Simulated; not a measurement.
# Ga2O3: levels of theory, part 3 of 4

Aim: for Ga2O3, compare levels of theory.

DFT LDA, scalar-relativistic, plane waves, PAW, and further levels as typed in the inputs. Earlier steps stand in the parts before.

### 4 Relaxing cell and atoms: PBEsol

input.yaml

```yaml
crystal:
  lattice:
    - [6.107, -1.51855, 0.0]
    - [6.107, 1.51855, 0.0]
    - [-1.3859888959, 0.0, 5.630008738]
  atoms:
    - { symbol: Ga, position: [0.0905, 0.0905, 0.7946] }
    - { symbol: Ga, position: [0.9095, 0.9095, 0.2054] }
    - { symbol: Ga, position: [0.65866, 0.65866, 0.31402] }
    - { symbol: Ga, position: [0.34134, 0.34134, 0.68598] }
    - { symbol: O, position: [0.1645, 0.1645, 0.1098] }
    - { symbol: O, position: [0.8355, 0.8355, 0.8902] }
    - { symbol: O, position: [0.1733, 0.1733, 0.5632] }
    - { symbol: O, position: [0.8267, 0.8267, 0.4368] }
    - { symbol: O, position: [0.4959, 0.4959, 0.2566] }
    - { symbol: O, position: [0.5041, 0.5041, 0.7434] }
scf:
  occupations: { method: fixed }
output:
  forces: true
  stress: true
  eigenvalues: true
kpoints:
  mp_grid: { grid: [6, 6, 5] }
hamiltonian:
  xc: pbesol
relax:
  f_tol: 0.003
  max_steps: 80
  cell: { stress_tol: 0.03 }
```

Run with:

```bash
$ dft run input.yaml --threads 4 --pin off --max-ram 16384MiB --backend cpu --events-out ev --progress --plain --runs-dir out
```

What it wrote:

```text
Warning: RAYON_NUM_THREADS=4 ignored (pool sized by the plan → 4); use --threads N
basis.fft_grid_basis auto: the FFT boxes are laid along the combinations [[1, -1, 0], [0, 1, 0], [0, 0, 1]] of the cell's own vectors, 3.037, 6.293 and 5.798 Å long. The dense box has 24×45×40 points. Along the cell's own vectors, as sized, it would have 45×45×40, 1.88 times as many. Of the 4 symmetry operations that the crystal satisfies within crystal.symmetry.tolerance (time reversal apart; of a slab, those that keep its plane) the dense box along the cell's own vectors carries 4, and the one as laid loses 2 of those. basis.fft_grid_basis: typed keeps the cell's own vectors: state it where this run's energies or levels are differenced outside the engine with another run's, or held beside a run that keeps those vectors.
Engine: dft, x86_64-unknown-linux-gnu
Pseudopotentials: kind: paw
Pseudopotential: Ga, paw, valence charge 13, recommended cutoff 420 eV (normal), Ga.paw
Pseudopotential: O, paw, valence charge 6, recommended cutoff 420 eV (normal), O.paw
Functional definition: PBEsol
  exchange = pbesol_x
  correlation = pbesol_c
Crystal: 10 atoms, lattice volume = 104.423 Å³
Basis set: ecut = 420 eV, 2037 PW (Γ), FFT grids on a1−a2, a2, a3, exchange–correlation on 48×90×80 points (8 copies of the dense FFT grid, shifted against one another)
Bands: 54, of which v1, the nominal top of the filled ones, is band 44 counted from 1 (43 counted from 0)
Symmetry: 4 space group operations
Space group: C2/m (ITA 12), of the structure as read, at distance tolerance 4.7e-5 Å
k-points: 55 of 180
Non-local potential: Ga, projectors of the file, l = 0: 2, l = 1: 2, l = 2: 3, l = 3: 1
Non-local potential: O, projectors of the file, l = 0: 2, l = 1: 2, l = 2: 1
PAW form: soft (Blöchl's): semilocal exchange-correlation on the pseudo side does not see the compensation charge
PAW frozen core: Ga, regenerated for the run's functional, and the local potential with it (the file was generated under x = pbe(κ = 0.804, μ = 0.2195149727645171), c = pbe(β = 0.06672455060314922))
PAW frozen core: O, regenerated for the run's functional, and the local potential with it (the file was generated under x = pbe(κ = 0.804, μ = 0.2195149727645171), c = pbe(β = 0.06672455060314922))
PAW one-centre angular grid: Ga, 590 points (default); XC on 64 Gauss nodes
PAW one-centre angular grid: O, 110 points (default); XC on 64 Gauss nodes
Initial density: superposition of atomic densities (neutral atoms: chi_scale 0, normalization atom), corrected by the library's trained network
Initial wavefunctions: pseudopotential atomic-orbital guess
Functional: x = pbesol(κ = 0.804, μ = 0.12345679012345678), c = pbesol(β = 0.046)
SCF iter   1: F=—  HF=-18341.878155 eV  |F-HF|=—  |Δ(HF+E_count)|=         —  Δρ=1.64e-2  dr2=2.15e-1  ethr=1.77e-3  ⟨swp⟩=4.9  Hψ=9414  notcnv=0  defer=438
preconditioner: auto → Resta (q_TF=auto, 2.652 Å⁻¹)  ε∞=4.7  [insulator: Δε(μ)=2.218 eV  Ē_g=17.674 eV  n_scr=34 (ndim 8)  ℏωp=34.1 eV  f_vac=0.014  ε∞_Penn≈4.7]
SCF iter   2: F=—  HF=-18341.815398 eV  |F-HF|=—  |Δ(HF+E_count)|=   6.28e-2  Δρ=2.14e-3  dr2=2.74e-3  ethr=2.44e-4  ⟨swp⟩=2.0  Hψ=4320  notcnv=0  defer=440
SCF iter   3: F=—  HF=-18341.815457 eV  |F-HF|=—  |Δ(HF+E_count)|=   5.88e-5  Δρ=1.12e-3  dr2=8.64e-4  ethr=3.11e-6  ⟨swp⟩=2.0  Hψ=4648  notcnv=0  defer=440
SCF iter   4: F=—  HF=-18341.815644 eV  |F-HF|=—  |Δ(HF+E_count)|=   1.87e-4  Δρ=4.46e-4  dr2=1.61e-4  ethr=9.82e-7  ⟨swp⟩=2.1  Hψ=4906  notcnv=0  defer=433
SCF iter   5: F=—  HF=-18341.815585 eV  |F-HF|=—  |Δ(HF+E_count)|=   5.94e-5  Δρ=1.11e-4  dr2=1.17e-5  ethr=1.83e-7  ⟨swp⟩=2.0  Hψ=4838  notcnv=0  defer=232
SCF iter   6: F=—  HF=-18341.815649 eV  |F-HF|=—  |Δ(HF+E_count)|=   6.39e-5  Δρ=1.77e-5  dr2=2.45e-7  ethr=1.33e-8  ⟨swp⟩=2.0  Hψ=5169  notcnv=0  defer=224
SCF iter   7: F=-18341.815649 eV  HF=-18341.815649 eV  |F-HF|=2.35e-8  |Δ(HF+E_count)|=   5.77e-8  Δρ=5.29e-6  dr2=2.21e-8  ethr=1.14e-10  ⟨swp⟩=10.8  Hψ=14327  notcnv=0
SCF 1 converged in 7 iterations: F = -18341.815649 eV  dr2 = 2.21e-8
relax step   1: F+E_penalty+E_count = -18341.81564863 eV  Δ(F+E_penalty+E_count) = +0.000e0 eV  max|allowed force component| = 1.173e-1 eV/Å  Δτ_max = 0.0000 Å  P = +2.492 GPa  Ω = 104.423 Å³  (7 SCF iters, dr2 threshold 1.00e-7 eV, accepted)
Crystal: 10 atoms, lattice volume = 105.098 Å³
Basis set: ecut = 420 eV, 2041 PW (Γ), FFT grids on a1−a2, a2, a3, exchange–correlation on 48×90×80 points (8 copies of the dense FFT grid, shifted against one another)
Initial density: handed on by an earlier stage of this run
Initial wavefunctions: those handed on with the density
iter 1 solved again at ethr=1.59e-6 eV; its pass at ethr=3.10e-3 eV (dr2=1.40e-3 eV) is discarded
SCF iter   1: F=—  HF=-18341.820956 eV  |F-HF|=—  |Δ(HF+E_count)|=         —  Δρ=1.41e-3  dr2=1.33e-3  ethr=1.59e-6  ⟨swp⟩=2.0  Hψ=10663  notcnv=0  defer=440
preconditioner: auto → Resta (q_TF=auto, 2.649 Å⁻¹)  ε∞=4.7  [insulator: Δε(μ)=2.286 eV  Ē_g=17.639 eV  n_scr=34 (ndim 8)  ℏωp=34.0 eV  f_vac=0.012  ε∞_Penn≈4.7]
SCF iter   2: F=—  HF=-18341.820592 eV  |F-HF|=—  |Δ(HF+E_count)|=   3.63e-4  Δρ=4.72e-4  dr2=1.29e-4  ethr=1.51e-6  ⟨swp⟩=2.3  Hψ=5218  notcnv=0  defer=440
SCF iter   3: F=—  HF=-18341.820631 eV  |F-HF|=—  |Δ(HF+E_count)|=   3.88e-5  Δρ=2.16e-4  dr2=3.87e-5  ethr=1.46e-7  ⟨swp⟩=1.0  Hψ=2745  notcnv=0  defer=225
SCF iter   4: F=—  HF=-18341.820631 eV  |F-HF|=—  |Δ(HF+E_count)|=   4.35e-7  Δρ=5.27e-5  dr2=2.41e-6  ethr=4.40e-8  ⟨swp⟩=2.0  Hψ=4813  notcnv=0  defer=226
SCF iter   5: F=—  HF=-18341.820631 eV  |F-HF|=—  |Δ(HF+E_count)|=   5.70e-7  Δρ=3.60e-5  dr2=1.11e-6  ethr=1.14e-9  ⟨swp⟩=9.3  Hψ=15018  notcnv=0
SCF iter   6: F=-18341.820631 eV  HF=-18341.820631 eV  |F-HF|=1.80e-8  |Δ(HF+E_count)|=   3.17e-7  Δρ=6.07e-6  dr2=2.83e-8  ethr=1.14e-9  ⟨swp⟩=5.0  Hψ=11790  notcnv=0
SCF 2 converged in 6 iterations: F = -18341.820631 eV  dr2 = 2.83e-8
relax step   2: F+E_penalty+E_count = -18341.82063115 eV  Δ(F+E_penalty+E_count) = -4.983e-3 eV  max|allowed force component| = 5.935e-2 eV/Å  Δτ_max = 0.0047 Å  P = +1.042 GPa  Ω = 105.098 Å³  energy of the carried Pulay correction = -3.427e-3 eV  (6 SCF iters, dr2 threshold 1.00e-6 eV, accepted)
Crystal: 10 atoms, lattice volume = 105.565 Å³
Basis set: ecut = 420 eV, 2045 PW (Γ), FFT grids on a1−a2, a2, a3, exchange–correlation on 48×90×80 points (8 copies of the dense FFT grid, shifted against one another)
iter 1 solved again at ethr=9.60e-7 eV; its pass at ethr=3.10e-3 eV (dr2=8.45e-4 eV) is discarded
SCF iter   1: F=—  HF=-18341.820603 eV  |F-HF|=—  |Δ(HF+E_count)|=         —  Δρ=1.12e-3  dr2=8.16e-4  ethr=9.60e-7  ⟨swp⟩=2.0  Hψ=10670  notcnv=0  defer=440
preconditioner: auto → Resta (q_TF=auto, 2.647 Å⁻¹)  ε∞=4.7  [insulator: Δε(μ)=2.238 eV  Ē_g=17.599 eV  n_scr=34 (ndim 8)  ℏωp=33.9 eV  f_vac=0.012  ε∞_Penn≈4.7]
SCF iter   2: F=—  HF=-18341.820440 eV  |F-HF|=—  |Δ(HF+E_count)|=   1.63e-4  Δρ=3.74e-4  dr2=7.94e-5  ethr=9.27e-7  ⟨swp⟩=2.2  Hψ=5185  notcnv=0  defer=440
SCF iter   3: F=—  HF=-18341.820435 eV  |F-HF|=—  |Δ(HF+E_count)|=   5.42e-6  Δρ=1.75e-4  dr2=2.47e-5  ethr=9.02e-8  ⟨swp⟩=1.0  Hψ=2745  notcnv=0  defer=440
SCF iter   4: F=—  HF=-18341.820434 eV  |F-HF|=—  |Δ(HF+E_count)|=   1.04e-6  Δρ=4.17e-5  dr2=1.72e-6  ethr=2.80e-8  ⟨swp⟩=2.6  Hψ=4769  notcnv=0  defer=440
SCF iter   5: F=-18341.820434 eV  HF=-18341.820434 eV  |F-HF|=4.71e-7  |Δ(HF+E_count)|=   1.83e-7  Δρ=2.92e-5  dr2=6.91e-7  ethr=1.14e-9  ⟨swp⟩=9.1  Hψ=15131  notcnv=0
SCF 3 converged in 5 iterations: F = -18341.820434 eV  dr2 = 6.91e-7
relax step   3: F+E_penalty+E_count = -18341.82043357 eV  Δ(F+E_penalty+E_count) = +1.976e-4 eV  max|allowed force component| = 2.031e-2 eV/Å  Δτ_max = 0.0051 Å  P = -0.007 GPa  Ω = 105.565 Å³  energy of the carried Pulay correction = -5.790e-3 eV  (5 SCF iters, dr2 threshold 1.00e-6 eV, accepted)
[... 10 lines left out ...]
relax step   4: F+E_penalty+E_count = -18341.82052275 eV  Δ(F+E_penalty+E_count) = -8.918e-5 eV  max|allowed force component| = 4.552e-2 eV/Å  Δτ_max = 0.0088 Å  P = +0.015 GPa  Ω = 105.530 Å³  energy of the carried Pulay correction = -5.613e-3 eV  (6 SCF iters, dr2 threshold 2.58e-8 eV, rejected (line search))
[... 13 lines left out ...]
relax step   5: F+E_penalty+E_count = -18341.82069905 eV  Δ(F+E_penalty+E_count) = -2.655e-4 eV  max|allowed force component| = 3.307e-3 eV/Å  Δτ_max = 0.0035 Å  P = -0.008 GPa  Ω = 105.538 Å³  energy of the carried Pulay correction = -5.654e-3 eV  (9 SCF iters, accepted)
[... 8 lines left out ...]
relax step   6: F+E_penalty+E_count = -18341.82071335 eV  Δ(F+E_penalty+E_count) = -1.431e-5 eV  max|allowed force component| = 8.483e-4 eV/Å  Δτ_max = 0.0005 Å  P = +0.000 GPa  Ω = 105.536 Å³  energy of the carried Pulay correction = -5.643e-3 eV  (5 SCF iters, dr2 threshold 2.53e-9 eV, accepted)
[... 10 lines left out ...]
relax step   7: F+E_penalty+E_count = -18341.82664964 eV  Δ(F+E_penalty+E_count) = -5.936e-3 eV  max|allowed force component| = 8.953e-4 eV/Å  Δτ_max = 0.0000 Å  P = +0.093 GPa  Ω = 105.536 Å³  stress off target by 1.12e-1 GPa  SCF on the basis re-selected at this cell (its energy is not comparable with the rows above)  (6 SCF iters)
[... 9 lines left out ...]
relax step   8: F+E_penalty+E_count = -18341.82639539 eV  Δ(F+E_penalty+E_count) = +2.542e-4 eV  max|allowed force component| = 5.917e-4 eV/Å  Δτ_max = 0.0006 Å  P = +0.003 GPa  Ω = 105.590 Å³  energy of the carried Pulay correction = -2.723e-4 eV  (4 SCF iters, dr2 threshold 3.15e-8 eV, accepted)
iter 1 solved again at ethr=3.46e-8 eV; its pass at ethr=3.10e-3 eV (dr2=3.05e-5 eV) is discarded
SCF iter   1: F=—  HF=-18341.826656 eV  |F-HF|=—  |Δ(HF+E_count)|=         —  Δρ=3.85e-5  dr2=6.05e-8  ethr=3.46e-8  ⟨swp⟩=3.1  Hψ=17263  notcnv=0  defer=440
preconditioner: auto → Resta (q_TF=auto, 2.647 Å⁻¹)  ε∞=4.7  [insulator: Δε(μ)=2.242 eV  Ē_g=17.607 eV  n_scr=34 (ndim 8)  ℏωp=33.9 eV  f_vac=0.011  ε∞_Penn≈4.7]
SCF iter   2: F=—  HF=-18341.826716 eV  |F-HF|=—  |Δ(HF+E_count)|=   5.99e-5  Δρ=1.95e-5  dr2=1.73e-8  ethr=6.88e-11  ⟨swp⟩=2.1  Hψ=5173  notcnv=0  defer=340
SCF iter   3: F=—  HF=-18341.826718 eV  |F-HF|=—  |Δ(HF+E_count)|=   1.62e-6  Δρ=3.05e-6  dr2=5.66e-9  ethr=1.97e-11  ⟨swp⟩=2.0  Hψ=3654  notcnv=0  defer=340
SCF iter   4: F=—  HF=-18341.826718 eV  |F-HF|=—  |Δ(HF+E_count)|=   7.53e-9  Δρ=1.04e-6  dr2=2.55e-10  ethr=6.44e-12  ⟨swp⟩=2.0  Hψ=4308  notcnv=0  defer=340
SCF iter   5: F=-18341.826718 eV  HF=-18341.826718 eV  |F-HF|=6.18e-11  |Δ(HF+E_count)|=   3.86e-9  Δρ=2.03e-7  dr2=2.89e-11  ethr=1.00e-12  ⟨swp⟩=9.8  Hψ=14913  notcnv=0
SCF 9 converged in 5 iterations: F = -18341.826718 eV  dr2 = 2.89e-11
relax step   9: F+E_penalty+E_count = -18341.82671788 eV  Δ(F+E_penalty+E_count) = -3.225e-4 eV  max|allowed force component| = 5.521e-4 eV/Å  Δτ_max = 0.0000 Å  P = +0.005 GPa  Ω = 105.590 Å³  stress off target by 1.43e-2 GPa  SCF on the basis re-selected at this cell (its energy is not comparable with the rows above)  (5 SCF iters)
basis re-selected at this cell: Δ(F+E_penalty+E_count) = -3.225e-4 eV, ΔP = +0.002 GPa vs the last step (what re-selecting the basis moved, of the pressure what is left beyond the Pulay correction that the steps carried, after the strain that the cell walked since its last selection, with what the two solves' SCF thresholds leave and, on support functions, any second-order correction that the steps lacked; it is no measure of the basis error at this ecutwfc). This SCF's stress stands 1.43e-2 GPa from its target on what of the cell is left free (relax.cell.stress_tol is 3.00e-2 GPa) and its largest allowed force component is 5.52e-4 eV/Å (relax.f_tol is 3.00e-3 eV/Å): within both
SCF converged after 5 iterations
Free energy (F): -18341.826718 eV
Harris-Foulkes:  -18341.826718 eV  (|F-HF|=6.18e-11)
Internal energy: -18341.826718 eV  (E = F + TS)
E sigma→0 (E₀):  -18341.826718 eV
Fermi energy:    7.920629 eV
--- Per-component energies (eV) ---
  E_band       = -114.526293
  E_kinetic    = 1515.427842
  E_local      = -9118.894532  (includes V_loc(G=0)·N_el)
  E_nonlocal   = 2026.555289
  E_hartree    = 4084.871744
  E_xc         = -704.533524
  E_vxc        = -786.369911  (∫ρ·V_xc dr)
  E_paw        = -8749.009479  (= ΣΔE_a)
  E_vpaw       = -1921.002949  (= ΣTr[D̂ρ^β])
  E_aug_tail   = 0.014234  (compensation charges beyond the density's cutoff)
  E_ewald      = -7399.921930
  E_core_change = 3.663639  (= ΣΔE_core)
  E_smearing   = -0.000000  (= −TS)
  E_closure    = -0.000000  (closes the sum)
  Σ components = -18341.826718   (vs F -18341.826718, Δ=0.00e0)
--- Forces (eV/Å), atoms counted from 1 ---
  atom   1  Ga    -0.00027410     0.00000000    -0.00013349
  atom   2  Ga     0.00027410     0.00000000     0.00013349
  atom   3  Ga     0.00023926     0.00000000     0.00010816
  atom   4  Ga    -0.00023926     0.00000000    -0.00010816
  atom   5  O     -0.00034392     0.00000000    -0.00017349
  atom   6  O      0.00034392     0.00000000     0.00017349
  atom   7  O     -0.00002389     0.00000000    -0.00015365
  atom   8  O      0.00002389     0.00000000     0.00015365
  atom   9  O     -0.00055207     0.00000000     0.00007317
  atom  10  O      0.00055207     0.00000000    -0.00007317
  max |Σ_I F_I| component: 0.00e0 eV/Å
--- Stress (GPa, compression-positive) ---
        0.013988       0.000000       0.001703
        0.000000      -0.002977       0.000000
        0.001703       0.000000       0.005159
  P = ⅓ Tr σ = 0.0054 GPa (0.054 kbar)
--- Band table (eV; the first three rows and the last of 55) ---
  k-point 0: bands = ["-10.8955", "-9.7168", "-9.6997", "-9.5926", "-9.1107", "-9.1042", "-5.0084", "-4.9760", "-4.9706", "-4.9207", "-4.7950", "-4.7860", "-4.7813", "-4.7704", "-4.7170", "-4.5903", "-4.5870", "-4.5821", "-4.5438", "-4.5315", "-4.5110", "-4.5109", "-4.4542", "-4.3650", "-4.2118", "-4.1687", "0.8987", "1.9652", "3.1365", "3.7380", "4.3817", "5.2686", "5.3457", "5.7139", "5.9451", "6.0413", "6.2711", "6.3509", "6.9643", "7.2434", "7.2586", "7.4469", "7.6440", "7.9206", "10.1625", "13.4698", "14.4802", "14.5192", "15.5273", "16.4808", "17.1481", "17.2238", "18.9655", "20.0937"]
  k-point 1: bands = ["-10.8243", "-9.8609", "-9.7038", "-9.5271", "-9.1701", "-9.0598", "-4.9972", "-4.9773", "-4.9716", "-4.9189", "-4.8633", "-4.8017", "-4.7744", "-4.7548", "-4.7072", "-4.6053", "-4.5967", "-4.5850", "-4.5740", "-4.5213", "-4.5094", "-4.4963", "-4.4529", "-4.3380", "-4.3033", "-4.0191", "1.0749", "2.1564", "2.9329", "3.7704", "4.4667", "5.2575", "5.5121", "5.6201", "5.8888", "5.9472", "6.1410", "6.3194", "6.7771", "7.1888", "7.2692", "7.3349", "7.5359", "7.6797", "10.8308", "13.6324", "14.3320", "14.6382", "15.3687", "16.4590", "16.9329", "17.5315", "19.2965", "20.1424"]
  k-point 2: bands = ["-10.6597", "-10.0985", "-9.7148", "-9.4511", "-9.2072", "-9.0572", "-4.9787", "-4.9738", "-4.9720", "-4.9325", "-4.9063", "-4.8631", "-4.7507", "-4.7203", "-4.7089", "-4.6338", "-4.6293", "-4.5920", "-4.5680", "-4.5410", "-4.5074", "-4.4629", "-4.4513", "-4.3648", "-4.2962", "-3.8945", "1.5658", "2.2295", "2.7732", "3.6783", "4.6855", "5.2159", "5.3457", "5.6997", "5.8514", "5.9132", "6.0252", "6.3527", "6.4624", "6.6108", "7.2856", "7.3007", "7.4172", "7.6390", "12.0174", "13.1563", "14.4281", "14.8900", "15.4589", "15.7707", "17.4790", "17.6799", "19.4832", "19.5393"]
  k-point 54: bands = ["-10.4977", "-10.0977", "-9.8686", "-9.5218", "-9.2552", "-8.9974", "-4.9919", "-4.9845", "-4.9801", "-4.9518", "-4.9191", "-4.8914", "-4.7805", "-4.7458", "-4.7209", "-4.7174", "-4.6326", "-4.6284", "-4.5801", "-4.5673", "-4.5050", "-4.4935", "-4.4494", "-4.4170", "-3.9573", "-3.6966", "1.9402", "2.3216", "2.9337", "3.3966", "4.2738", "4.7640", "5.0853", "5.1421", "5.6215", "5.7729", "6.1100", "6.6708", "7.0066", "7.2161", "7.2509", "7.3175", "7.3556", "7.9080", "12.7708", "13.2547", "13.8711", "14.3308", "14.7029", "15.6047", "17.4118", "17.8869", "19.3240", "19.9884"]
--- Relaxed structure (7 steps of the walk, 6 accepted, 2 SCFs on fresh bases) ---
  F+E_penalty+E_count = -18341.82671788 eV   max|allowed force component| = 5.521e-4 eV/Å   (the final SCF, on the basis selected at the relaxed cell)
  cell:  # Å, volume = 105.5899 Å³
    - [6.13802361059487, -1.5237940274810144, 0.007912716361757454]
    - [6.13802361059487, 1.5237940274810144, 0.00791271636175745]
    - [-1.3857350425411012, -4.283952269643727e-18, 5.642870875230161]
  atoms:
    - { symbol: Ga, position: [0.09048246345286445, 0.09048246345286445, 0.7952810116138525] }
    - { symbol: Ga, position: [0.9095175365471355, 0.9095175365471355, 0.20471898838614747] }
    - { symbol: Ga, position: [0.6587686392243713, 0.6587686392243713, 0.31444554826314625] }
    - { symbol: Ga, position: [0.3412313607756288, 0.3412313607756288, 0.6855544517368538] }
    - { symbol: O, position: [0.16526618753323688, 0.16526618753323688, 0.1095352566329912] }
    - { symbol: O, position: [0.8347338124667634, 0.8347338124667634, 0.890464743367009] }
    - { symbol: O, position: [0.1732275865471907, 0.1732275865471907, 0.5627647064409905] }
    - { symbol: O, position: [0.8267724134528094, 0.8267724134528094, 0.43723529355900975] }
    - { symbol: O, position: [0.49626547608554683, 0.49626547608554683, 0.25594423606298733] }
    - { symbol: O, position: [0.5037345239144532, 0.5037345239144532, 0.7440557639370123] }
```

Wall time 21 s (4 threads of Intel Xeon 6975P-C (Granite Rapids), shared host); peak memory 0.66 GiB.

Relaxation path:

| step | E - E(step 1) (eV/cell) | largest force component (eV/Å) | pressure (GPa) | volume (Å³) |
| --- | --- | --- | --- | --- |
| 1 | 0.0000 | 0.1173 | 2.49 | 104.42 |
| 2 | -0.0050 | 0.0593 | 1.04 | 105.10 |
| 3 | -0.0048 | 0.0203 | -0.01 | 105.57 |
| 4 | -0.0049 | 0.0455 | 0.01 | 105.53 |
| 5 | -0.0050 | 0.0033 | -0.01 | 105.54 |
| 6 | -0.0051 | 0.0008 | 0.00 | 105.54 |
| 7 | -0.0110 | 0.0009 | 0.09 | 105.54 |
| 8 | -0.0107 | 0.0006 | 0.00 | 105.59 |
| 9 | -0.0111 | 0.0006 | 0.01 | 105.59 |

Step 1 is the start. Steps 7, 9 each repeat the geometry before them on a plane-wave basis chosen anew, so the energy can jump there without any move. Step 4 was tried and not accepted.

Lengths and angles in the start's conventional setting:

|  | before | after | change |
| --- | --- | --- | --- |
| a (Å) | 12.214 | 12.276 | +0.5 % |
| b (Å) | 3.037 | 3.048 | +0.3 % |
| c (Å) | 5.798 | 5.811 | +0.2 % |
| β (°) | 103.83 | 103.72 | -0.1 % |
| volume (Å³/atom) | 10.44 | 10.56 | +1.1 % |
| shortest distance (Å) | 1.832 | 1.839 | +0.4 % |
| space group (0.01 Å) | C2/m | C2/m | same |

The run keeps the 4 symmetry operations of the start, so it could not have lowered the symmetry.

(Part 3 of 4 ends here.)
